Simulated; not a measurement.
# CH7AlO3Si: one molecule under many settings, part 2 of 2

Gaussian basis; the settings change from run to run. Earlier steps stand in the parts before.

### Step 6. RPA/cc-pVTZ-DK

Set apart from the defaults: high accuracy.

Input file in.yaml:

```yaml
crystal:
  periodic: [false, false, false]
  atoms:
    - {symbol: C, position_ang: [-1.777636, -1.425931, 1.057860]}
    - {symbol: O, position_ang: [-1.777241, -0.579613, -0.056269]}
    - {symbol: Al, position_ang: [-0.615889, 0.382733, -0.790549]}
    - {symbol: O, position_ang: [-1.006382, 1.285365, -2.159351]}
    - {symbol: O, position_ang: [0.941680, 0.462396, -0.180391]}
    - {symbol: Si, position_ang: [2.505299, 0.810498, 0.080054]}
    - {symbol: H, position_ang: [-2.519645, -1.085350, 1.787156]}
    - {symbol: H, position_ang: [-2.045116, -2.443553, 0.755652]}
    - {symbol: H, position_ang: [-0.802253, -1.464211, 1.556967]}
    - {symbol: H, position_ang: [-1.883011, 1.272458, -2.539553]}
    - {symbol: H, position_ang: [3.002037, 0.030950, 1.245233]}
    - {symbol: H, position_ang: [3.323880, 0.459903, -1.111364]}
    - {symbol: H, position_ang: [2.674676, 2.259656, 0.369454]}
basis:
  gaussian: {orbitals: cc-pVTZ-DK}
hamiltonian: {xc: {name: HF}}
correlation: {method: rpa}
accuracy: high
```

Started as:

```console
$ dft run in.yaml --threads 2 --pin off --events-out ev --progress --plain --max-ram 20480MiB --backend cuda --devices 0, --max-vram 18GiB
```

The log of the run:

```text
Functional definition: HF
  name "HF"
  cite "Fock, Z. Phys. 61, 126 (1930) doi:10.1007/BF01340294"
  parent pbe
  exchange = exact_x
  correlation = 0
5120 factors; integrals over basis functions are off by at most 5.5e-8 eV
mean field evaluation 1: about -21733.2865 eV, gradient 6.0e1 eV
mean field evaluation 2: about -21733.5663 eV, gradient 6.0e1 eV
mean field evaluation 4: about -21740.0516 eV, gradient 3.8e0 eV
mean field evaluation 8: about -21740.1211 eV, gradient 3.4e-1 eV
mean field evaluation 16: about -21740.1215 eV, gradient 7.2e-9 eV
mean field -21740.12149019 eV, -798.9347287809 hartree, gradient 1.7e-8 eV, S^2 0.000000; 0 other end points of the search recorded, 0 dependent functions left out
14 core orbitals not correlated: weight in the atoms' cores, before any rotation towards them, 1.000 or more for the frozen orbitals, at most 0.000 for the correlated occupied ones
reference -21740.12149019 eV, -798.9347287809 hartree; 18, 18 occupied and 254, 254 virtual orbitals, 5120 factors
Total energy: -21775.35635097 eV, -800.2295860314 hartree
Relativity: scalar
```

Wall time 8.5 s (1 × H100 (card shared with other runs) with 2 threads of AMD EPYC 7R13, shared host); peak host memory 2.4 GiB.

### Step 7. SPW92/cc-pVTZ

Options: charge +1, multiplicity 2.

in.yaml, as its differences from that of step 6:

```diff
@@ -17,5 +17,6 @@
 basis:
-  gaussian: {orbitals: cc-pVTZ-DK}
-hamiltonian: {xc: {name: HF}}
-correlation: {method: rpa}
-accuracy: high
+  gaussian: {orbitals: cc-pVTZ}
+total_charge: 1
+magnetization: {spin_polarized: true, initial_magnetization: 1}
+hamiltonian: {xc: {name: SPW92}}
+output: {forces: true}
```

Same command.

The log of the run, shortened:

```text
Functional definition: SPW92
  name "SPW92"
  cite "Dirac, Proc. Camb. Phil. Soc. 26, 376 (1930) doi:10.1017/S0305004100016108"
  cite "Slater, Phys. Rev. 81, 385 (1951) doi:10.1103/PhysRev.81.385"
  cite "Perdew & Wang, Phys. Rev. B 45, 13244 (1992) doi:10.1103/PhysRevB.45.13244"
[...]
1633 factors; their error is unknown
[...]
mean field -21650.69113563 eV, -795.6482238687 hartree, gradient 2.8e-6 eV, S^2 0.751599; 18 other end points of the search recorded, 0 dependent functions left out
[...]
reference -21650.69118912 eV, -795.6482258345 hartree; 32, 31 occupied and 254, 255 virtual orbitals, 1633 factors
Total energy: -21650.69118912 eV, -795.6482258345 hartree
Atom 0 at    -1.777636    -1.425931     1.057860 Å, force     0.979688     0.923815    -0.618299 eV/Å
Atom 1 at    -1.777241    -0.579613    -0.056269 Å, force    -0.824052    -1.222906     1.296582 eV/Å
[...]
Atom 3 at    -1.006382     1.285365    -2.159351 Å, force     0.670971    -0.269174     0.525498 eV/Å
Atom 4 at     0.941680     0.462396    -0.180391 Å, force     0.007546    -0.205377     0.035244 eV/Å
Atom 5 at     2.505299     0.810498     0.080054 Å, force    -0.018679     0.209481     1.117161 eV/Å
Atom 6 at    -2.519645    -1.085350     1.787156 Å, force    -0.654583     0.035053     0.141759 eV/Å
Atom 7 at    -2.045116    -2.443553     0.755652 Å, force    -0.479075    -0.457682    -0.202985 eV/Å
Atom 8 at    -0.802253    -1.464211     1.556967 Å, force     0.252424    -0.000502     0.027573 eV/Å
Atom 9 at    -1.883011     1.272458    -2.539553 Å, force    -0.809249     0.132251    -0.457131 eV/Å
Atom 10 at     3.002037     0.030950     1.245233 Å, force     0.063651    -0.307969    -0.002983 eV/Å
Atom 11 at     3.323880     0.459903    -1.111364 Å, force     0.276201    -0.133927    -0.612736 eV/Å
Atom 12 at     2.674676     2.259656     0.369454 Å, force    -0.005998     0.356071    -0.251932 eV/Å
Dipole moment:    -0.156976    -0.374757     0.321711 e Å
```

Wall time 17 s (1 × H100 (card shared with other runs) with 2 threads of AMD EPYC 7R13, shared host); peak host memory 0.89 GiB.

Largest force 1.964 eV/Å, ⟨S²⟩ 0.752.

### Step 8. SPW92/cc-pVDZ

Options: charge +1, multiplicity 2, the search for lower states set to off.

in.yaml, as its differences from that of step 7:

```diff
@@ -17,3 +17,3 @@
 basis:
-  gaussian: {orbitals: cc-pVTZ}
+  gaussian: {orbitals: cc-pVDZ}
 total_charge: 1
@@ -21,2 +21,3 @@
 hamiltonian: {xc: {name: SPW92}}
+scf: {lower_state_search: off}
 output: {forces: true}
```

Started as:

```console
$ dft run in.yaml --threads 2 --pin off --events-out ev --progress --plain --max-ram 20480MiB --backend cpu
```

The log of the run, shortened:

```text
Functional definition: SPW92
  name "SPW92"
  cite "Dirac, Proc. Camb. Phil. Soc. 26, 376 (1930) doi:10.1017/S0305004100016108"
  cite "Slater, Phys. Rev. 81, 385 (1951) doi:10.1103/PhysRev.81.385"
  cite "Perdew & Wang, Phys. Rev. B 45, 13244 (1992) doi:10.1103/PhysRevB.45.13244"
[...]
1482 factors; their error is unknown
[...]
mean field -21646.18953088 eV, -795.4827929454 hartree, gradient 1.7e-6 eV, S^2 0.751610; 0 other end points of the search recorded, 0 dependent functions left out
[...]
reference -21646.18957864 eV, -795.4827947006 hartree; 32, 31 occupied and 95, 96 virtual orbitals, 1482 factors
Total energy: -21646.18957864 eV, -795.4827947006 hartree
Atom 0 at    -1.777636    -1.425931     1.057860 Å, force     1.030670     1.032501    -0.764331 eV/Å
Atom 1 at    -1.777241    -0.579613    -0.056269 Å, force    -1.453725    -1.644569     1.550416 eV/Å
[...]
Atom 5 at     2.505299     0.810498     0.080054 Å, force     1.045993     0.286553     1.260804 eV/Å
Atom 6 at    -2.519645    -1.085350     1.787156 Å, force    -0.894602     0.146333     0.361689 eV/Å
Atom 7 at    -2.045116    -2.443553     0.755652 Å, force    -0.575183    -0.761264    -0.306158 eV/Å
Atom 8 at    -0.802253    -1.464211     1.556967 Å, force     0.553176    -0.004746     0.186924 eV/Å
Atom 9 at    -1.883011     1.272458    -2.539553 Å, force    -1.129146     0.115858    -0.590631 eV/Å
Atom 10 at     3.002037     0.030950     1.245233 Å, force     0.113874    -0.383841     0.170207 eV/Å
Atom 11 at     3.323880     0.459903    -1.111364 Å, force     0.372010    -0.141334    -0.786102 eV/Å
Atom 12 at     2.674676     2.259656     0.369454 Å, force     0.015678     0.620971    -0.208567 eV/Å
Dipole moment:    -0.175617    -0.355082     0.302841 e Å
Checks for a lower state left out: stability, starts, cluster_reference, orbital_swaps, neighbouring_geometries, increment
```

Run time: 2.9 s. Hardware: 2 threads of AMD EPYC 7R13, shared host.

Largest force 2.687 eV/Å, ⟨S²⟩ 0.752.

### Step 9. CCSD(T)/def2-mTZVP

Set apart from the defaults: relativity set to none, correlated electrons set to outside_noble_gas.

in.yaml, as its differences from that of step 8:

```diff
@@ -17,7 +17,4 @@
 basis:
-  gaussian: {orbitals: cc-pVDZ}
-total_charge: 1
-magnetization: {spin_polarized: true, initial_magnetization: 1}
-hamiltonian: {xc: {name: SPW92}}
-scf: {lower_state_search: off}
-output: {forces: true}
+  gaussian: {orbitals: def2-mTZVP}
+hamiltonian: {xc: {name: HF}, pseudopotentials: {relativity: none}}
+correlation: {method: ccsd_t, electrons: outside_noble_gas}
```

Started as:

```console
$ dft run in.yaml --threads 2 --pin off --events-out ev --progress --plain --max-ram 20480MiB --backend cuda --devices 0, --max-vram 18GiB
```

The log of the run, shortened:

```text
Functional definition: HF
  name "HF"
  cite "Fock, Z. Phys. 61, 126 (1930) doi:10.1007/BF01340294"
  parent pbe
[...]
1438 factors; integrals over basis functions are off by at most 1.0e-3 eV
[...]
mean field -21706.47608428 eV, -797.6982829192 hartree, gradient 1.5e-6 eV, S^2 0.000000; 0 other end points of the search recorded, 0 dependent functions left out
14 core orbitals not correlated: weight in the atoms' cores, before any rotation towards them, 1.000 or more for the frozen orbitals, at most 0.000 for the correlated occupied ones
reference -21706.47608428 eV, -797.6982829192 hartree; 18, 18 occupied and 124, 124 virtual orbitals, 1438 factors
second order -23.59651177 eV of doubles, -0.00000000 eV of singles
cycle   1  -23.73304879 eV  change   -1.4e-1 eV  update   1.2e-1
[...]
cycle   9  -24.57476640 eV  change   -3.1e-5 eV  update   2.7e-5
perturbative correction -0.76092988 eV, -0.0279636573 hartree
Total energy: -21731.81178055 eV, -798.6293525841 hartree
```

Wall time 1.9 s (1 × H100 (card shared with other runs) with 2 threads of AMD EPYC 7R13, shared host); peak host memory 0.79 GiB.

T1 0.014.

### Step 10. CAM-B3LYP/def2-SVP

This run has multiplicity 3, a point charge of -1.00 e beside it.

in.yaml, as its differences from that of step 9:

```diff
@@ -17,4 +17,4 @@
 basis:
-  gaussian: {orbitals: def2-mTZVP}
-hamiltonian: {xc: {name: HF}, pseudopotentials: {relativity: none}}
-correlation: {method: ccsd_t, electrons: outside_noble_gas}
+  gaussian: {orbitals: def2-SVP, point_charges: [{charge: -1.00, position_ang: [7.535, -0.924, -0.876]}]}
+magnetization: {spin_polarized: true, initial_magnetization: 2}
+hamiltonian: {xc: {name: CAM-B3LYP}}
```

Started as:

```console
$ dft run in.yaml --threads 2 --pin off --events-out ev --progress --plain --max-ram 20480MiB --backend cpu
```

The log of the run, shortened:

```text
Functional definition: CAM-B3LYP
  name "CAM-B3LYP"
  cite "Yanai, Tew & Handy, Chem. Phys. Lett. 393, 51 (2004) doi:10.1016/j.cplett.2004.06.011"
  cite "Iikura, Tsuneda, Yanai & Hirao, J. Chem. Phys. 115, 3540 (2001) doi:10.1063/1.1383587"
  cite "Becke, Phys. Rev. A 38, 3098 (1988) doi:10.1103/PhysRevA.38.3098"
  cite "Lee, Yang & Parr, Phys. Rev. B 37, 785 (1988) doi:10.1103/PhysRevB.37.785"
  cite "Vosko, Wilk & Nusair, Can. J. Phys. 58, 1200 (1980) doi:10.1139/p80-159"
[...]
  # Exact exchange under (alpha + beta erf(omega r))/r, Becke's under what is left of 1/r.
[...]
1214 factors; integrals over basis functions are off by at most 1.6e-3 eV
410 factors; integrals over basis functions are off by at most 9.3e-6 eV
[...]
mean field -21752.62035405 eV, -799.3940535558 hartree, gradient 3.5e-6 eV, S^2 2.004384; 6 other end points of the search recorded, 0 dependent functions left out
reference -21752.62051361 eV, -799.3940594195 hartree; 33, 31 occupied and 94, 96 virtual orbitals, 1214 factors
Total energy: -21752.62051361 eV, -799.3940594195 hartree
```

Wall time 16 s (2 threads of AMD EPYC 7R13, shared host).

⟨S²⟩ 2.004.

### Step 11. The runs in one table

```
             level  charge  multiplicity               geometry  functions  energy (eV)   time
   SVWN5/def2-TZVP       0             1                relaxed        240   -21661.258  1.8 s
      RPA/def2-SVP       0             1                relaxed        127   -21726.051  1.6 s
       MP2/pcseg-2      -1             2                 scaled        286   -21734.643  8.6 s
   wB97X-V/cc-pVTZ      -1             2                 shaken        286   -21769.054  3.8 s
    RPA/cc-pVTZ-DK       0             1                relaxed        286   -21775.356  8.5 s
     SPW92/cc-pVTZ       1             2                relaxed        286   -21650.691   17 s
     SPW92/cc-pVDZ       1             2                relaxed        127   -21646.190  2.9 s
CCSD(T)/def2-mTZVP       0             1                relaxed        156   -21731.812  1.9 s
CAM-B3LYP/def2-SVP       0             3  relaxed, point charge        127   -21752.621   16 s
```

### Step 12. Summary of results

The summary covers parts 1 to 2.

| quantity | value |
| --- | --- |
| runs | 9 |
| quickest | RPA/def2-SVP, 1.6 s |
| slowest | SPW92/cc-pVTZ, 17 s |
| spread of total energies, same state and geometry | 114.1 eV |

In words: SPW92/cc-pVTZ took 11 times as long as RPA/def2-SVP. The jobs differ in tasks and options as well as level. Total energies at one charge and spin differ by 114 eV between levels, so only differences within one level mean anything. Some of these runs are scalar-relativistic and others not, which shifts the totals of all-electron atoms past neon by eV; core potentials, where a basis has them, take the core out of the total altogether.
